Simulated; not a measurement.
# CdPdF6: short molecular dynamics

Aim: for CdPdF6, follow short trajectories in a supercell.

Computed with an electronic-structure code (DFT PBEsol, scalar-relativistic, plane waves, PAW, unless a step's input says otherwise).

### Step 1. The system as given

Symmetry: R-3, No. 148, trigonal system. Conventional cell: a = 5.080 Å, b = 5.080 Å, c = 14.390 Å, α = 90.00°, β = 90.00°, γ = 120.00°. Around Cd (site symmetry -3) lie 6 F at 2.08 Å. Around Pd (site symmetry -3) lie 6 F at 2.07 Å. Around F (site symmetry 1) lie 1 Pd at 2.07 Å and 1 Cd at 2.08 Å.

Structure file:

```xyz
8
Lattice="2.5400 1.4665 4.7967 -2.5400 1.4665 4.7967 0.0000 -2.9329 4.7967" Properties=species:S:1:pos:R:3 pbc="T T T"
Cd    0.0000    0.0000    7.1950
Pd    0.0000    0.0000    0.0000
F    -0.8458   -1.4679    5.9910
F    -0.8484    1.4665    5.9910
F     1.6942    0.0015    5.9910
F     0.8458    1.4679    8.3990
F     0.8484   -1.4665    8.3990
F    -1.6942   -0.0015    8.3990
```

The structure comes from the Crystallography Open Database.

### Step 2. Probe: one point at the start

Input file input.yaml:

```yaml
crystal:
  lattice:
    - [2.5400002054, 1.4664698023, 4.79667]
    - [-2.5400002054, 1.4664698023, 4.79667]
    - [0.0, -2.9329396047, 4.79667]
  atoms:
    - { symbol: Cd, position: [0.5, 0.5, 0.5] }
    - { symbol: Pd, position: [0.0, 0.0, 0.0] }
    - { symbol: F, position: [0.083, 0.416, 0.75] }
    - { symbol: F, position: [0.416, 0.75, 0.083] }
    - { symbol: F, position: [0.75, 0.083, 0.416] }
    - { symbol: F, position: [0.917, 0.584, 0.25] }
    - { symbol: F, position: [0.584, 0.25, 0.917] }
    - { symbol: F, position: [0.25, 0.917, 0.584] }
basis:
  ecutwfc: 420
kpoints:
  mp_grid: { grid: [6, 6, 6] }
hamiltonian:
  xc: pbesol
scf:
  occupations: { method: gaussian, width: 0.1 }
output:
  forces: true
  stress: true
  eigenvalues: true
```

Started as:

```console
> dft run input.yaml --threads 4 --pin off --max-ram 5120MiB --backend cpu --events-out ev --progress --plain --runs-dir out
```

What it wrote, shortened:

```text
[...]
SCF converged after 8 iterations
Free energy (F): -19888.240079 eV
[...]
E sigma→0 (E₀):  -19888.240079 eV
Fermi energy:    4.333177 eV
[...]
--- Forces (eV/Å), atoms counted from 1 ---
  atom   1  Cd     0.00000000     0.00000000    -0.00000000
  atom   2  Pd     0.00000000     0.00000000     0.00000000
  atom   3  F      0.38972755    -2.02910400    -1.59070302
  atom   4  F     -1.95211938     0.67703804    -1.59070302
  atom   5  F      1.56239183     1.35206596    -1.59070302
  atom   6  F     -0.38972755     2.02910400     1.59070302
  atom   7  F      1.95211938    -0.67703804     1.59070302
  atom   8  F     -1.56239183    -1.35206596     1.59070302
[...]
--- Stress (GPa, compression-positive) ---
       -3.576318       0.000001      -0.000000
       -0.000001      -3.576318      -0.000000
       -0.000000      -0.000000      -2.768764
  P = ⅓ Tr σ = -3.3071 GPa (-33.071 kbar)
--- Band table (eV; the first three rows and the last of 40) ---
[...]
```

It took 1.7 s on 4 threads of an x86-64 CPU, shared host; peak memory 0.59 GiB.

No relaxation comes first: the listed cell is the starting point.

### Step 3. The perfect supercell on the trajectory's mesh

Input file input.yaml:

```yaml
crystal:
  lattice:
    - [-2.5400002054, -4.399409407, 0.0]
    - [-2.5400002054, 1.4664698023, 4.79667]
    - [-5.0800004108, 2.9329396047, -4.79667]
  atoms:
    - { symbol: Cd, position: [0.5, 0.5, 0.0] }
    - { symbol: Cd, position: [0.0, 0.0, 0.5] }
    - { symbol: Pd, position: [0.5, 0.5, 0.5] }
    - { symbol: Pd, position: [0.0, 0.0, 0.0] }
    - { symbol: F, position: [0.8335, 0.3325, 0.0835] }
    - { symbol: F, position: [0.3335, 0.8325, 0.5835] }
    - { symbol: F, position: [0.3335, 0.4995, 0.2505] }
    - { symbol: F, position: [0.8335, 0.9995, 0.7505] }
    - { symbol: F, position: [0.333, 0.166, 0.917] }
    - { symbol: F, position: [0.833, 0.666, 0.417] }
    - { symbol: F, position: [0.1665, 0.6675, 0.9165] }
    - { symbol: F, position: [0.6665, 0.1675, 0.4165] }
    - { symbol: F, position: [0.6665, 0.5005, 0.7495] }
    - { symbol: F, position: [0.1665, 0.0005, 0.2495] }
    - { symbol: F, position: [0.667, 0.834, 0.083] }
    - { symbol: F, position: [0.167, 0.334, 0.583] }
  symmetry: { detect: false }
basis:
  ecutwfc: 420
kpoints:
  mp_grid: { grid: [2, 2, 2], shift: [0.5, 0.5, 0.5] }
hamiltonian:
  xc: pbesol
scf:
  occupations: { method: gaussian, width: 0.1 }
output:
  forces: true
  stress: true
  eigenvalues: true
```

Started as:

```console
> dft run input.yaml --threads 4 --pin off --max-ram 5120MiB --backend cpu --events-out ev --progress --plain --runs-dir out
```

What it wrote, shortened:

```text
Warning: RAYON_NUM_THREADS=4 ignored (pool sized by the plan → 4); use --threads N
[...]
Pseudopotentials: kind: paw
Pseudopotential: Cd, paw, valence charge 20, recommended cutoff 420 eV (normal), Cd.paw
Pseudopotential: Pd, paw, valence charge 18, recommended cutoff 420 eV (normal), Pd.paw
Pseudopotential: F, paw, valence charge 7, recommended cutoff 420 eV (normal), F.paw
Functional definition: PBEsol
[...]
Crystal: 16 atoms, lattice volume = 214.402 Å³
Basis set: ecut = 420 eV, 4201 PW (Γ), exchange–correlation on 72×80×108 points (8 copies of the dense FFT grid, shifted against one another)
Bands: 96, of which v1, the nominal top of the filled ones, is band 80 counted from 1 (79 counted from 0)
Symmetry: 1 space group operations
k-points: 4 of 8 (time reversal used)
[...]
SCF iter   1: F=—  HF=-39776.575447 eV  |F-HF|=—  |Δ(HF+E_count)|=         —  Δρ=1.56e-2  dr2=3.44e-1  ethr=1.77e-3  ⟨swp⟩=5.5  Hψ=1401  notcnv=0  defer=21
[...]
SCF iter   9: F=-39776.487354 eV  HF=-39776.487354 eV  |F-HF|=3.09e-9  |Δ(HF+E_count)|=   3.59e-8  Δρ=4.83e-6  dr2=4.18e-8  ethr=6.25e-11  ⟨swp⟩=9.0  Hψ=1477  notcnv=0
[...]
SCF converged after 9 iterations
Free energy (F): -39776.487354 eV
[...]
E sigma→0 (E₀):  -39776.487354 eV
Fermi energy:    4.355234 eV
[...]
--- Forces (eV/Å), atoms counted from 1 ---
  atom   1  Cd     0.00000268    -0.00001432     0.00000599
  atom   2  Cd     0.00000593     0.00001242    -0.00000720
  atom   3  Pd     0.00000176     0.00000036     0.00000181
  atom   4  Pd     0.00000026     0.00000132    -0.00000188
  atom   5  F      0.38900192    -2.02041159    -1.58700876
  atom   6  F      0.38898177    -2.02037949    -1.58698311
  atom   7  F     -1.95676874     0.65268660    -1.58755780
  atom   8  F     -1.95678798     0.65268314    -1.58756778
[...]
--- Stress (GPa, compression-positive) ---
       -3.616462      -0.067370       0.013107
       -0.067371      -3.616150      -0.056496
        0.013108      -0.056496      -2.856287
  P = ⅓ Tr σ = -3.3630 GPa (-33.630 kbar)
--- Band table (eV) ---
[...]
```

Run time: 1.4 s. Hardware: 4 threads of an x86-64 CPU, shared host; peak memory 0.69 GiB.

### Step 4. Molecular dynamics, 200 K

76 steps of 4 fs with no thermostat (constant energy), velocities drawn for 200 K, at 1.00 times the reference volume.

input.yaml: that of step 3 with these lines changed.

```diff
@@ -22,3 +22,2 @@
     - { symbol: F, position: [0.167, 0.334, 0.583] }
-  symmetry: { detect: false }
 basis:
@@ -30,3 +29,5 @@
 scf:
-  occupations: { method: gaussian, width: 0.1 }
+  occupations: { method: fermi_dirac, width: 0.02 }
+  lower_state_search: "off"
+  convergence: { dr2_threshold: 1.0e-07 }
 output:
@@ -34,2 +35,8 @@
   stress: true
-  eigenvalues: true
+md:
+  timestep: 4.0
+  n_steps: 76
+  ensemble: nve
+  temperature: 200.0
+  initial_velocities: maxwell_boltzmann
+  seed: 38608
```

Started as:

```console
> dft run input.yaml --threads 4 --pin off --max-ram 5120MiB --backend cpu --events-out ev --progress --plain --runs-dir out
```

What it wrote, shortened:

```text
Warning: md: disabling space-group detection — thermal motion breaks the input geometry's symmetry, so no spatial operation reduces the k-mesh or symmetrises the density; time reversal is kept, so that k and −k are solved as one point where they differ and the mesh holds both, and exact [...]
Warning: output.stress: scf.convergence.dr2_threshold = 1e-7 eV (the SCF's general default) is looser than the 1.6e-9 eV advised for a printed stress (1e-10 eV for each atom of the cell: 16). What an SCF threshold leaves in a stress goes as its square root, and in the free energy as the [...]
Warning: RAYON_NUM_THREADS=4 ignored (pool sized by the plan → 4); use --threads N
[...]
[... 5 set-up lines as earlier in the session ...]
[...]
Crystal: 16 atoms, lattice volume = 214.402 Å³
Basis set: ecut = 420 eV, 4201 PW (Γ), exchange–correlation on 72×80×108 points (8 copies of the dense FFT grid, shifted against one another)
Bands: 96, of which v1, the nominal top of the filled ones, is band 80 counted from 1 (79 counted from 0)
[... 1 set-up line as earlier in the session ...]
k-points: 4 of 8 (time reversal used)
[...]
SCF iter   1: F=—  HF=-39776.572573 eV  |F-HF|=—  |Δ(HF+E_count)|=         —  Δρ=1.56e-2  dr2=3.42e-1  ethr=1.77e-3  ⟨swp⟩=6.0  Hψ=1438  notcnv=0
[...]
md step     0: t =     0.00 fs  T =   200.0 K  F+E_penalty+E_count = -39776.48735416 eV  E_kin = 0.387780 eV  conserved = -39776.09957417 eV  P_inst = -3.1570 GPa  (9 SCF iters)
[...]
md step     3: t =    12.00 fs  T =  1335.1 K  F+E_penalty+E_count = -39778.76711336 eV  E_kin = 2.588664 eV  conserved = -39776.17844971 eV  P_inst = -0.9901 GPa  (10 SCF iters)
[...]
md step     6: t =    24.00 fs  T =   586.0 K  F+E_penalty+E_count = -39777.25637120 eV  E_kin = 1.136192 eV  conserved = -39776.12017946 eV  P_inst = 12.9973 GPa  (9 SCF iters)
[...]
md step     9: t =    36.00 fs  T =   991.2 K  F+E_penalty+E_count = -39778.09887360 eV  E_kin = 1.921877 eV  conserved = -39776.17699652 eV  P_inst = 7.8633 GPa  (8 SCF iters)
[...]
md step    12: t =    48.00 fs  T =   940.6 K  F+E_penalty+E_count = -39777.96731967 eV  E_kin = 1.823743 eV  conserved = -39776.14357680 eV  P_inst = -6.3363 GPa  (9 SCF iters)
md step    13: t =    52.00 fs  T =   536.4 K  F+E_penalty+E_count = -39777.16028144 eV  E_kin = 1.040058 eV  conserved = -39776.12022316 eV  P_inst = -8.2184 GPa  (8 SCF iters)
```

### Step 5. The output, continued: dynamics (nve) at 200 K, volume x 1.0

Output, continued, shortened:

```text
md step    14: t =    56.00 fs  T =   243.1 K  F+E_penalty+E_count = -39776.58008044 eV  E_kin = 0.471387 eV  conserved = -39776.10869299 eV  P_inst = -9.1686 GPa  (8 SCF iters)
[...]
md step    29: t =   116.00 fs  T =   393.2 K  F+E_penalty+E_count = -39776.87172977 eV  E_kin = 0.762416 eV  conserved = -39776.10931405 eV  P_inst = -3.7573 GPa  (8 SCF iters)
[...]
md step    44: t =   176.00 fs  T =   300.8 K  F+E_penalty+E_count = -39776.69218059 eV  E_kin = 0.583232 eV  conserved = -39776.10894858 eV  P_inst = -6.4313 GPa  (9 SCF iters)
[...]
md step    59: t =   236.00 fs  T =   481.4 K  F+E_penalty+E_count = -39777.04786070 eV  E_kin = 0.933406 eV  conserved = -39776.11445466 eV  P_inst = -5.8450 GPa  (8 SCF iters)
[...]
Free energy (F): -39776.608270 eV
[...]
E sigma→0 (E₀):  -39776.608270 eV
Fermi energy:    4.319909 eV
[...]
--- Forces (eV/Å), atoms counted from 1 ---
  atom   1  Cd     1.03872491     0.30808382     0.14392379
  atom   2  Cd    -0.37863140    -0.02424023    -0.10583869
  atom   3  Pd     1.00238593     0.22724438     0.57188575
  atom   4  Pd    -0.63207934     0.47612686    -0.43680396
  atom   5  F      0.94973635    -1.78509079    -1.59394960
  atom   6  F      0.60915510    -1.74620758    -1.47106137
  atom   7  F     -2.17559029     0.30669802    -1.36544772
  atom   8  F     -2.01571309     0.26127220    -0.84061827
[...]
--- Stress (GPa, compression-positive) ---
       -7.583168       0.296169       0.106882
        0.296171      -6.457482      -0.644573
        0.106883      -0.644574      -5.083583
  P = ⅓ Tr σ = -6.3747 GPa (-63.747 kbar)
--- MD trajectory: 76 steps, t = 0.0 → 304.0 fs ---
  final state: T = 258.3 K   F+E_penalty+E_count = -39776.60826985 eV   E_kin = 0.500802 eV
  conserved energy: peak-to-peak 1.268e-1 eV (7.924e-3 eV/atom) over 304.0 fs
```

It took 83 s on 4 threads of an x86-64 CPU, shared host; peak memory 0.78 GiB.

### Step 6. Along the run

One row in 4; energies are changes from the first frame, and the pressure holds the kinetic part:

```csv
time (fs),T (K),potential (meV/atom),conserved (meV/atom),pressure (GPa)
0.0,200,0.0,0.00,-3.2
16.0,1471,-160.8,-6.74,2.6
32.0,487,-35.9,-1.08,13.2
48.0,941,-92.5,-2.75,-6.3
64.0,299,-12.8,-0.72,-9.3
80.0,1254,-133.8,-5.99,2.5
96.0,710,-64.2,-2.45,11.7
112.0,797,-74.5,-2.09,-3.2
128.0,664,-57.7,-1.53,-3.3
144.0,862,-83.9,-3.64,11.2
160.0,1217,-129.3,-6.07,5.5
176.0,301,-12.8,-0.59,-6.4
192.0,978,-97.1,-2.89,-5.1
208.0,538,-42.2,-1.30,12.4
224.0,1375,-148.8,-6.38,1.5
240.0,236,-4.7,-0.27,-6.2
256.0,1243,-130.8,-4.42,-2.0
272.0,364,-19.8,0.15,14.4
288.0,1230,-129.7,-4.94,-1.4
304.0,258,-7.6,-0.49,-6.1
```

Positions and forces at chosen times:

```xyz
16
Lattice="-2.540 -4.399 0.000 -2.540 1.466 4.797 -5.080 2.933 -4.797" Properties=species:S:1:pos:R:3:forces:R:3 pbc="T T T" time_fs=204.0 T_K=1053
Cd   -2.521   -1.469    2.401   -0.072   -0.170   -0.205
Cd   -2.492    1.441   -2.386   -0.012    0.148    0.075
Pd   -5.055    0.059   -0.027    1.030   -0.050    1.817
Pd   -0.045   -0.042    0.005   -2.189   -0.779    0.074
F    -3.406   -3.114    1.003   -0.667    1.140    1.341
F    -5.910    1.383    0.996   -0.345    0.626    0.800
F    -3.602    0.120    1.183    0.898   -0.030    0.495
F    -8.781    0.141    1.116    2.307   -0.248    1.515
F    -5.701    1.424   -3.799   -1.143   -0.662    1.458
F    -5.760   -1.289    1.035   -0.772   -1.110    1.114
F    -6.827    3.101   -1.037    0.926   -1.534   -1.503
F    -4.166   -1.201   -1.069    0.193   -1.153   -0.996
F    -6.547   -0.086   -1.045   -2.133    0.221   -1.942
F    -1.649   -0.179   -1.016   -0.281    0.303   -0.757
F    -4.497   -1.652    3.745    1.248    2.103   -1.975
F    -4.395    1.422   -1.075    1.012    1.194   -1.312
16
Lattice="-2.540 -4.399 0.000 -2.540 1.466 4.797 -5.080 2.933 -4.797" Properties=species:S:1:pos:R:3:forces:R:3 pbc="T T T" time_fs=304.0 T_K=258
Cd   -2.662   -1.503    2.397    1.039    0.308    0.144
Cd   -2.498    1.507   -2.389   -0.379   -0.024   -0.106
Pd   -5.093   -0.005   -0.012    1.002    0.227    0.572
Pd    0.043   -0.020    0.009   -0.632    0.476   -0.437
F    -3.492   -3.020    1.220    0.950   -1.785   -1.594
F    -5.974    1.442    1.236    0.609   -1.746   -1.471
F    -3.324    0.066    1.143   -2.176    0.307   -1.365
F    -8.323    0.024    1.031   -2.016    0.261   -0.841
F    -5.967    1.586   -3.566    1.444    0.740   -1.305
F    -5.837   -1.555    1.141    1.005    1.599   -1.192
F    -6.640    3.026   -1.231   -1.115    1.172    1.271
F    -4.136   -1.459   -1.132   -0.738    1.882    1.246
F    -6.719   -0.081   -1.186    1.391   -0.010    0.880
F    -1.685   -0.032   -1.223    2.043   -0.534    1.649
F    -4.277   -1.441    3.646   -1.456   -1.228    1.605
F    -4.280    1.561   -1.111   -0.972   -1.644    0.944
```

Pair distribution functions g(r) over the second half, up to half the cell's height:

```
r (Å)  F-Pd  Cd-F  F-F
 1.65   0.0   0.0  0.0
 1.75   2.3   0.0  0.0
 1.85   6.8   0.0  0.0
 1.95   5.1   0.2  0.0
 2.05   7.4   1.1  0.0
 2.15   0.9   5.8  0.0
 2.25   0.0   6.0  0.0
 2.35   0.0   3.7  0.1
 2.45   0.0   0.4  0.5
```

### Step 7. The last frame on a finer mesh

Input file input.yaml:

```yaml
crystal:
  lattice:
    - [-2.5400002054, -4.399409407, 0.0]
    - [-2.5400002054, 1.4664698023, 4.79667]
    - [-5.0800004108, 2.9329396047, -4.79667]
  atoms:
    - { symbol: Cd, position: [0.5182684689, 0.509680141, 0.009978198] }
    - { symbol: Cd, position: [0.9888912737, 0.9994865106, 0.4975181146] }
    - { symbol: Pd, position: [0.502102752, 0.4993709719, 0.5018971466] }
    - { symbol: Pd, position: [0.9992628847, 0.9959386261, 0.9939777219] }
    - { symbol: F, position: [0.8585123767, 0.3416655693, 0.0873542087] }
    - { symbol: F, position: [0.3422158829, 0.8418084949, 0.5840680428] }
    - { symbol: F, position: [0.3158950287, 0.4897912319, 0.2515536016] }
    - { symbol: F, position: [0.8151238409, 0.9638828599, 0.7489355298] }
    - { symbol: F, position: [0.3169698665, 0.1817674608, 0.9251632393] }
    - { symbol: F, position: [0.8395258734, 0.6446645526, 0.4068894089] }
    - { symbol: F, position: [0.1376335273, 0.6544301307, 0.911086544] }
    - { symbol: F, position: [0.6558902788, 0.1668742632, 0.4028062521] }
    - { symbol: F, position: [0.6751664227, 0.4918678376, 0.7390901459] }
    - { symbol: F, position: [0.1712522764, 0.9940572145, 0.2490110259] }
    - { symbol: F, position: [0.666624377, 0.8457666854, 0.0856538247] }
    - { symbol: F, position: [0.1551762366, 0.3554578016, 0.5871393387] }
basis:
  ecutwfc: 420
kpoints:
  mp_grid: { grid: [6, 6, 4] }
hamiltonian:
  xc: pbesol
scf:
  occupations: { method: fermi_dirac, width: 0.02 }
output:
  forces: true
  stress: true
  eigenvalues: true
  populations: true
```

Started as:

```console
> dft run input.yaml --threads 4 --pin off --max-ram 5120MiB --backend cpu --events-out ev --progress --plain --runs-dir out
```

What it wrote, shortened:

```text
Warning: RAYON_NUM_THREADS=4 ignored (pool sized by the plan → 4); use --threads N
[...]
[... 5 set-up lines as earlier in the session ...]
[...]
Crystal: 16 atoms, lattice volume = 214.402 Å³
Basis set: ecut = 420 eV, 4201 PW (Γ), exchange–correlation on 72×80×108 points (8 copies of the dense FFT grid, shifted against one another)
Bands: 96, of which v1, the nominal top of the filled ones, is band 80 counted from 1 (79 counted from 0)
[... 1 set-up line as earlier in the session ...]
Space group: P1 (ITA 1), of the structure as read, at distance tolerance 6.0e-5 Å
k-points: 76 of 144 (time reversal used)
[...]
  atom   4  Pd    -0.63816986     0.47525913    -0.43223286
  atom   5  F      0.94305023    -1.78902181    -1.58915500
  atom   6  F      0.61226906    -1.74235021    -1.46663661
  atom   7  F     -2.16569516     0.31795662    -1.36137532
  atom   8  F     -2.00958555     0.27877129    -0.84602543
[...]
--- Stress (GPa, compression-positive) ---
       -7.570459       0.330571       0.100480
        0.330575      -6.454511      -0.617805
        0.100480      -0.617805      -5.014536
  P = ⅓ Tr σ = -6.3465 GPa (-63.465 kbar)
--- Band table (eV; the first three rows and the last of 76) ---
[...]
--- Löwdin populations: 16 sites ---
  site symbol       q [e]
     0     Cd     18.3568
     1     Cd     18.3610
     2     Pd     16.0196
     3     Pd     16.0246
     4      F      7.5346
     5      F      7.5376
     6      F      7.5334
     7      F      7.5304
     8      F      7.5384
     9      F      7.5265
    10      F      7.5116
    11      F      7.5277
    12      F      7.5227
    13      F      7.5358
    14      F      7.5440
    15      F      7.5263
  spilling = 0.005432 (of n_electrons = 160.000000)
```

Run time: 23 s. Hardware: 4 threads of an x86-64 CPU, shared host; peak memory 1.4 GiB.

By site:

| atom | Löwdin electrons |
| --- | --- |
| Cd1 | 18.36 |
| Cd2 | 18.36 |
| Pd3 | 16.02 |
| Pd4 | 16.02 |
| F5 | 7.53 |
| F6 | 7.54 |
| F7 | 7.53 |
| F8 | 7.53 |
| F9 | 7.54 |
| F10 | 7.53 |
| F11 | 7.51 |
| F12 | 7.53 |
| F13 | 7.52 |
| F14 | 7.54 |
| F15 | 7.54 |
| F16 | 7.53 |

The Löwdin counts miss 0.87 of the 160 electrons, which the atomic orbitals do not span, so they are no charges.

Against the trajectory's mesh the free energy moves by -0.1 meV/atom and the forces by up to 0.019 eV/Å.

### Step 8. Summary of results

| quantity | value |
| --- | --- |
| mean temperature, second half (200 K run) | 776 K, spread 406 K |
| mean pressure, second half (200 K run) | 1.2 GPa |
| mean potential energy above the perfect cell (200 K run) | -72 meV/atom |
| mean square move, first to last frame (200 K run) | Cd 0.01, F 0.02, Pd 0.00 Å² |
| largest change of the conserved energy (200 K run) | 6.74 meV/atom |

What this shows: Over the second half of the 200 K run the temperature averages 776 K, with a standard deviation of 406 K; the cell heats itself, since the start was no minimum and the atoms fall to lower potential energy. The conserved energy moves by 6.74 meV/atom, 26.1 % of the kinetic energy at the starting temperature, which is large and points to too long a time step. Among the stored frames no atom gets farther than 0.4 Å from its first place (drift of the whole removed), against a shortest distance of 2.07 Å, but the potential energy lies under that of the perfect cell, so they have moved to new mean places. The time step is on the long side for these atoms. A harmonic crystal at 776 K would hold 94 meV/atom of potential energy; the run holds -72.
